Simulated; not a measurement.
# BIr under changes of volume

One of the cells (10.832 Å³/atom); the others are scaled copies at fixed shape and fractional positions:

```
CELL_PARAMETERS angstrom
3.04211 0.00000 0.00000
-1.52105 2.63454 0.00000
0.00000 0.00000 2.70297
ATOMIC_POSITIONS crystal
Ir 0.66667 0.33333 0.00000
B 0.00000 0.00000 0.50000
```

The cell comes from a database or a generator and needn't be the stable form of this composition.

| Quantity | Value |
| --- | --- |
| Program | unnamed code |
| Functional | r2SCAN0 |
| Potentials or basis | built-in PAW |
| Cutoff | 500 eV (not typed: the program's choice for these potentials) |
| k mesh | 5 × 5 × 5 |
| Occupations | fermi-dirac, width 0.05 eV |
| Spin | no spin polarisation |

| volume (Å³/atom) | energy over the lowest point (meV/atom) | pressure (GPa) |
| --- | --- | --- |
| 10.182 | 11.07 | 12.2 |
| 10.398 | 0.24 | 3.9 |
| 10.615 | 0.00 | -3.5 |
| 10.832 | 9.22 | -10.1 |
| 11.048 | 26.91 | -16.0 |
| 11.265 | ? | ? |
| 11.481 | 84.11 | -26.0 |

Problem. What does the run at 11.265 Å³/atom give?

Solution. Energy over the lowest point 52.14 meV/atom; pressure -21.3 GPa.

Worked out: A Birch-Murnaghan fit of order 3 (a polynomial in V^(-2/3)) to the other rows has its minimum at 10.51 Å³/atom with B0 = V·E''(V) = 359 GPa and B' = 4.5 at fixed shape and positions, which overstates the stiffness. It gives 52.20 meV/atom at 11.265 Å³/atom, against the run's 52.14, and -dE/dV = -21.3 GPa, against -21.3.

Energies are extrapolated to zero smearing.

Caveats: all runs use coarse meshes; the PAW data sets come from PBE, with cores solved anew for the run's functional, which leaves a small shift of forces and pressure; the thresholds are loose for stress.

Timing: 7 timed runs behind this (r2SCAN0 single point; inputs of 2 atoms) needed 11 to 13 s of wall time each (median 12 s), on 2 threads of Intel Xeon at 2.7 GHz. Launch command: `dft run input.yaml --threads 2 --pin off --max-ram 5632MiB --backend cpu --events-out ev --progress --plain --runs-dir out`. The hosts were shared, and the program was a development build.
